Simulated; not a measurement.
# ThSb: LDA, GGA and meta-GGA on one cell, part 2 of 2

How much do pressure and electronic structure of ThSb hang on the functional? The cell is held and solved under LDA, PBEsol, r²SCAN. Some runs scale the volume too.

Several functionals; a database cell (COD).

### Step 7. PBEsol, PAW, volume × 0.96

input.yaml reads:

```yaml
crystal:
  lattice:
    - [0.0, 3.1163055771, 3.1163055771]
    - [3.1163055771, 0.0, 3.1163055771]
    - [3.1163055771, 3.1163055771, 0.0]
  atoms:
    - { symbol: Th, position: [0.0, 0.0, 0.0] }
    - { symbol: Sb, position: [0.5, 0.5, 0.5] }
kpoints:
  mp_grid: { grid: [9, 9, 9] }
scf:
  occupations: { method: fermi_dirac, width: 0.05 }
hamiltonian:
  xc: pbesol
  pseudopotentials: { kind: paw }
output:
  forces: true
  stress: true
  eigenvalues: true
  efg: { contact_densities: true }
```

The log of the run (excerpt; [...] marks lines left out):

```text
Sb, Th: output.efg is read without spin–orbit coupling, which moves field gradients at and beside such atoms by some per cent and up to a factor of two; PAW files take it under magnetization.noncollinear and magnetization.spin_orbit
[...]
Pseudopotentials: kind: paw
Pseudopotential: Th, paw, valence charge 12, recommended cutoff 420 eV (normal)
Pseudopotential: Sb, paw, valence charge 15, recommended cutoff 420 eV (normal)
Functional definition: PBEsol
[...]
Crystal: 2 atoms, lattice volume = 60.527 Å³
Basis set: ecut = 420 eV, 1243 PW (Γ), exchange–correlation on 60×60×60 points (8 copies of the dense FFT grid, shifted against one another)
Bands: 18, of which v1, the nominal top of the filled ones, is band 14 counted from 1 (13 counted from 0)
Symmetry: 48 space group operations
Space group: Fm-3m (ITA 225), of the structure as read, at distance tolerance 3.9e-5 Å
k-points: 35 of 729
[...]
  atom   1  Th    -0.00000000    -0.00000000    -0.00000000
  atom   2  Sb     0.00000000    -0.00000000    -0.00000000
[...]
--- Stress (GPa, compression-positive) ---
        2.765544      -0.000000       0.000000
       -0.000000       2.765544      -0.000000
        0.000000      -0.000000       2.765544
  P = ⅓ Tr σ = 2.7655 GPa (27.655 kbar)
--- PAW observables at the nuclei: V_zz in 10²¹ V/m², potentials from the cell's mean, atoms counted from 1 ---
  atom   1  Th V_zz =    +0.000000   η = 0.0000   by run symmetry: forbidden
            electrostatic potential = -20418.634385 V   contact ρ = 31035241.299690 e/Å³
  atom   2  Sb V_zz =    -0.000000   η = 0.0000   by run symmetry: forbidden
            electrostatic potential = -8415.528451 V   contact ρ = 1348124.051551 e/Å³
--- Band table (eV; the first three rows and the last of 35) ---
  k-point 0: bands = ["-26.5854", "-15.0847", "-15.0847", "-15.0323", "-15.0323", "-15.0323", "-4.3834", "-4.3834", "-4.3834", "2.8657", "12.2992", "12.2992", "12.2992", "13.4325", "13.4325", "13.4325", "14.4238", "14.4477"]
[...]
```

It took 6.3 s on 1 thread, shared host.

In short: pressure 2.77 GPa; no gap.

### Step 8. r²SCAN, LAPW

input.yaml reads:

```yaml
crystal:
  lattice:
    - [0.0, 3.159, 3.159]
    - [3.159, 0.0, 3.159]
    - [3.159, 3.159, 0.0]
  atoms:
    - { symbol: Th, position: [0.0, 0.0, 0.0] }
    - { symbol: Sb, position: [0.5, 0.5, 0.5] }
kpoints:
  mp_grid: { grid: [9, 9, 9] }
  band_path:
    path:
      - [0.0, 0.0, 0.0]
      - [0.5, 0.0, 0.5]
      - [0.625, 0.25, 0.625]
      - [0.375, 0.375, 0.75]
      - [0.0, 0.0, 0.0]
      - [0.5, 0.5, 0.5]
      - [0.5, 0.25, 0.75]
      - [0.5, 0.0, 0.5]
    npoints: 5
scf:
  occupations: { method: fermi_dirac, width: 0.05 }
hamiltonian:
  xc: r2scan
  pseudopotentials: { kind: all_electron, lapw: { basis_error: 0.0005 } }
output:
  forces: true
  stress: true
  eigenvalues: true
```

The log of the run (excerpt; [...] marks lines left out):

```text
LAPW: plane waves up to 7.123 Å⁻¹, error target 5.0e-4 eV per atom; small_component_spin mean_spin; Sb in spheres of 1.600 Å, 23 of its electrons in bands, Dirac shells []; Th in spheres of 1.559 Å, 30 of its electrons in bands, Dirac shells []
[...]
Pseudopotentials: kind: all_electron
Pseudopotential: Th, LAPW, valence charge 30, Koelling and Harmon's equation, gaussian nucleus
Pseudopotential: Sb, LAPW, valence charge 23, Koelling and Harmon's equation, gaussian nucleus
Functional definition: r2SCAN
[...]
Crystal: 2 atoms, lattice volume = 63.049 Å³
Basis set: ecut = 193.31399990464723 eV, 387 PW (Γ), exchange–correlation at level 3
Bands: 32, of which v1, the nominal top of the filled ones, is band 27 counted from 1 (26 counted from 0)
Symmetry: 48 space group operations
Space group: Fm-3m (ITA 225), of the structure as read, at distance tolerance 4.0e-5 Å
k-points: 35 of 729
[...]
the basis was enlarged: its passes take 3.3 MiB over the memory plan, 1 of 1 planned eigensolver slots
[...]
SCF iter   2: F=-895784.792452 eV  HF=-895784.792451 eV  |F-HF|=5.59e-7  |Δ(HF+E_count)|=   1.61e-6  Δρ=8.05e-6  dr2=1.15e-8  dr2_τ=1.84e-8  ethr=5.77e-11  ⟨swp⟩=3.0  Hψ=3929  notcnv=0
[...]
the run goes on from the SCF that solved its state again
NSCF: frozen V_eff on 36 k-points
SCF converged after 13 iterations
Free energy (F): -895784.792452 eV
[...]
E sigma→0 (E₀):  -895784.787540 eV
Entropy (-TS):   -0.009823 eV (-4.911 meV/atom)
Fermi energy:    17.209429 eV
[...]
--- Forces (eV/Å), atoms counted from 1 ---
  atom   1  Th     0.00000000    -0.00000000     0.00000000
  atom   2  Sb     0.00000000    -0.00000000    -0.00000000
[...]
--- Stress (GPa, compression-positive) ---
        2.439289      -0.000000       0.000000
       -0.000000       2.439289      -0.000000
        0.000000      -0.000000       2.439289
  P = ⅓ Tr σ = 2.4393 GPa (24.393 kbar)
--- Band table (eV; the first three rows and the last of 35) ---
[...]
```

Run time: 34 s. Hardware: 1 thread, shared host.

In short: pressure 2.44 GPa; no gap.

### Step 9. r²SCAN, PAW

input.yaml: that of step 8 with these lines changed.

```diff
@@ -25,3 +25,3 @@
   xc: r2scan
-  pseudopotentials: { kind: all_electron, lapw: { basis_error: 0.0005 } }
+  pseudopotentials: { kind: paw }
 output:
@@ -30 +30,2 @@
   eigenvalues: true
+  efg: { contact_densities: true }
```

The log of the run (excerpt; [...] marks lines left out):

```text
Sb, Th: output.efg is read without spin–orbit coupling, which moves field gradients at and beside such atoms by some per cent and up to a factor of two; PAW files take it under magnetization.noncollinear and magnetization.spin_orbit
[...]
Pseudopotentials: kind: paw
Pseudopotential: Th, paw, valence charge 12, recommended cutoff 500 eV (meta_gga)
Pseudopotential: Sb, paw, valence charge 15, recommended cutoff 500 eV (meta_gga)
Functional definition: r2SCAN
[...]
Crystal: 2 atoms, lattice volume = 63.049 Å³
Basis set: ecut = 500 eV, 1639 PW (Γ), exchange–correlation on 144×144×144 points (64 copies of the dense FFT grid, shifted against one another)
Bands: 18, of which v1, the nominal top of the filled ones, is band 14 counted from 1 (13 counted from 0)
Symmetry: 48 space group operations
Space group: Fm-3m (ITA 225), of the structure as read, at distance tolerance 4.0e-5 Å
[...]
  atom   1  Th    -0.00000000    -0.00000000    -0.00000000
  atom   2  Sb     0.00000000    -0.00000000    -0.00000000
[...]
--- Stress (GPa, compression-positive) ---
        2.400995      -0.000000      -0.000000
       -0.000000       2.400995       0.000000
        0.000000       0.000000       2.400995
  P = ⅓ Tr σ = 2.4010 GPa (24.010 kbar)
--- PAW observables at the nuclei: V_zz in 10²¹ V/m², potentials from the cell's mean, atoms counted from 1 ---
  atom   1  Th V_zz =    +0.000000   η = 0.0000   by run symmetry: forbidden
            electrostatic potential = -20416.841240 V   contact ρ = 31061829.567747 e/Å³
  atom   2  Sb V_zz =    +0.000000   η = 0.0000   by run symmetry: forbidden
            electrostatic potential = -8415.320086 V   contact ρ = 1349202.991577 e/Å³
--- Band table (eV; the first three rows and the last of 35) ---
  k-point 0: bands = ["-28.2803", "-16.3199", "-16.3199", "-16.2687", "-16.2687", "-16.2687", "-5.7069", "-5.7069", "-5.7069", "2.1250", "11.7531", "11.7531", "11.7531", "13.1894", "13.1894", "13.1894", "14.0333", "14.0333"]
[...]
```

Run time: 14 s. Hardware: 1 thread, shared host.

In short: pressure 2.40 GPa; no gap.

### Step 10. r²SCAN, LAPW, volume × 0.96

input.yaml reads:

```yaml
crystal:
  lattice:
    - [0.0, 3.1163055771, 3.1163055771]
    - [3.1163055771, 0.0, 3.1163055771]
    - [3.1163055771, 3.1163055771, 0.0]
  atoms:
    - { symbol: Th, position: [0.0, 0.0, 0.0] }
    - { symbol: Sb, position: [0.5, 0.5, 0.5] }
kpoints:
  mp_grid: { grid: [9, 9, 9] }
scf:
  occupations: { method: fermi_dirac, width: 0.05 }
hamiltonian:
  xc: r2scan
  pseudopotentials: { kind: all_electron, lapw: { basis_error: 0.0005 } }
output:
  forces: true
  stress: true
  eigenvalues: true
```

The log of the run (excerpt; [...] marks lines left out):

```text
LAPW: plane waves up to 7.253 Å⁻¹, error target 5.0e-4 eV per atom; small_component_spin mean_spin; Sb in spheres of 1.578 Å, 23 of its electrons in bands, Dirac shells []; Th in spheres of 1.538 Å, 30 of its electrons in bands, Dirac shells []
[...]
Pseudopotentials: kind: all_electron
Pseudopotential: Th, LAPW, valence charge 30, Koelling and Harmon's equation, gaussian nucleus
Pseudopotential: Sb, LAPW, valence charge 23, Koelling and Harmon's equation, gaussian nucleus
Functional definition: r2SCAN
[...]
Crystal: 2 atoms, lattice volume = 60.527 Å³
Basis set: ecut = 200.44943034140482 eV, 387 PW (Γ), exchange–correlation at level 3
Bands: 32, of which v1, the nominal top of the filled ones, is band 27 counted from 1 (26 counted from 0)
Symmetry: 48 space group operations
Space group: Fm-3m (ITA 225), of the structure as read, at distance tolerance 3.9e-5 Å
k-points: 35 of 729
[...]
the basis was enlarged: its passes take 3.3 MiB over the memory plan, 1 of 1 planned eigensolver slots
[...]
SCF iter   2: F=-895784.722387 eV  HF=-895784.722387 eV  |F-HF|=6.28e-7  |Δ(HF+E_count)|=   1.81e-6  Δρ=9.11e-6  dr2=1.14e-8  dr2_τ=1.60e-8  ethr=4.98e-11  ⟨swp⟩=3.0  Hψ=3937  notcnv=0
[...]
the run goes on from the SCF that solved its state again
SCF converged after 13 iterations
Free energy (F): -895784.722387 eV
[...]
E sigma→0 (E₀):  -895784.717627 eV
Entropy (-TS):   -0.009522 eV (-4.761 meV/atom)
Fermi energy:    17.979506 eV
[...]
--- Forces (eV/Å), atoms counted from 1 ---
  atom   1  Th     0.00000000    -0.00000000     0.00000000
  atom   2  Sb    -0.00000000     0.00000000     0.00000000
[...]
--- Stress (GPa, compression-positive) ---
        6.609869      -0.000000       0.000000
       -0.000000       6.609869      -0.000000
        0.000000      -0.000000       6.609869
  P = ⅓ Tr σ = 6.6099 GPa (66.099 kbar)
--- Band table (eV; the first three rows and the last of 35) ---
[...]
```

It took 29 s on 1 thread, shared host.

In short: pressure 6.61 GPa; no gap.

### Step 11. r²SCAN, PAW, volume × 0.96

input.yaml: that of step 10 with these lines changed.

```diff
@@ -14,3 +14,3 @@
   xc: r2scan
-  pseudopotentials: { kind: all_electron, lapw: { basis_error: 0.0005 } }
+  pseudopotentials: { kind: paw }
 output:
@@ -19 +19,2 @@
   eigenvalues: true
+  efg: { contact_densities: true }
```

The log of the run (excerpt; [...] marks lines left out):

```text
Sb, Th: output.efg is read without spin–orbit coupling, which moves field gradients at and beside such atoms by some per cent and up to a factor of two; PAW files take it under magnetization.noncollinear and magnetization.spin_orbit
[...]
Pseudopotentials: kind: paw
Pseudopotential: Th, paw, valence charge 12, recommended cutoff 500 eV (meta_gga)
Pseudopotential: Sb, paw, valence charge 15, recommended cutoff 500 eV (meta_gga)
Functional definition: r2SCAN
[...]
Crystal: 2 atoms, lattice volume = 60.527 Å³
Basis set: ecut = 500 eV, 1471 PW (Γ), exchange–correlation on 144×144×144 points (64 copies of the dense FFT grid, shifted against one another)
Bands: 18, of which v1, the nominal top of the filled ones, is band 14 counted from 1 (13 counted from 0)
Symmetry: 48 space group operations
Space group: Fm-3m (ITA 225), of the structure as read, at distance tolerance 3.9e-5 Å
[...]
  atom   1  Th    -0.00000000    -0.00000000    -0.00000000
  atom   2  Sb     0.00000000    -0.00000000    -0.00000000
[...]
--- Stress (GPa, compression-positive) ---
        6.567989       0.000000       0.000000
        0.000000       6.567989       0.000000
        0.000000       0.000000       6.567989
  P = ⅓ Tr σ = 6.5680 GPa (65.680 kbar)
--- PAW observables at the nuclei: V_zz in 10²¹ V/m², potentials from the cell's mean, atoms counted from 1 ---
  atom   1  Th V_zz =    -0.000000   η = 0.0000   by run symmetry: forbidden
            electrostatic potential = -20417.862615 V   contact ρ = 31061836.469230 e/Å³
  atom   2  Sb V_zz =    +0.000000   η = 0.0000   by run symmetry: forbidden
            electrostatic potential = -8416.139315 V   contact ρ = 1349203.954836 e/Å³
--- Band table (eV; the first three rows and the last of 35) ---
  k-point 0: bands = ["-27.5126", "-15.7170", "-15.7170", "-15.6602", "-15.6602", "-15.6602", "-4.9638", "-4.9638", "-4.9638", "2.6034", "12.3718", "12.3718", "12.3718", "13.7876", "13.7876", "13.7876", "14.7089", "14.7089"]
[...]
```

Run time: 9.3 s. Hardware: 1 thread, shared host.

In short: pressure 6.57 GPa; no gap.

### Step 12. Comparison

```
                        run  pressure (GPa)  SCF cycles, all passes
                  LDA, LAPW           -2.39                       9
                   LDA, PAW           -2.45                       6
               PBEsol, LAPW           -0.89                       9
                PBEsol, PAW           -0.94                       6
PBEsol, LAPW, volume × 0.96            2.82                       9
 PBEsol, PAW, volume × 0.96            2.77                       6
               r²SCAN, LAPW            2.44                      13
                r²SCAN, PAW            2.40                       7
r²SCAN, LAPW, volume × 0.96            6.61                      13
 r²SCAN, PAW, volume × 0.96            6.57                       7
```

### Step 13. What came out

This closing draws on all 2 parts.

| quantity | value |
| --- | --- |
| pressure, LDA (LAPW) | -2.39 GPa |
| pressure, PBEsol (LAPW) | -0.89 GPa |
| pressure, r²SCAN (LAPW) | 2.44 GPa |
| pressure, PBEsol, LAPW, volume × 0.96 | 2.82 GPa |
| pressure, r²SCAN, LAPW, volume × 0.96 | 6.61 GPa |

In words: LAPW pressures run LDA (-2.4 GPa) < PBEsol (-0.9 GPa) < r²SCAN (2.4 GPa); a lower pressure means a smaller equilibrium volume. A straight line through the two PBEsol volumes puts zero pressure near 31.22 Å³/atom. A straight line through the two r²SCAN volumes puts zero pressure near 32.26 Å³/atom. Over the pairs set side by side here (LDA, PBEsol, PBEsol, r²SCAN, r²SCAN), PAW stays within 0.05 GPa of LAPW. Spin-orbit coupling is left out, though the cell holds Th; in elements this heavy it can shift bands and gaps by tenths of an eV.
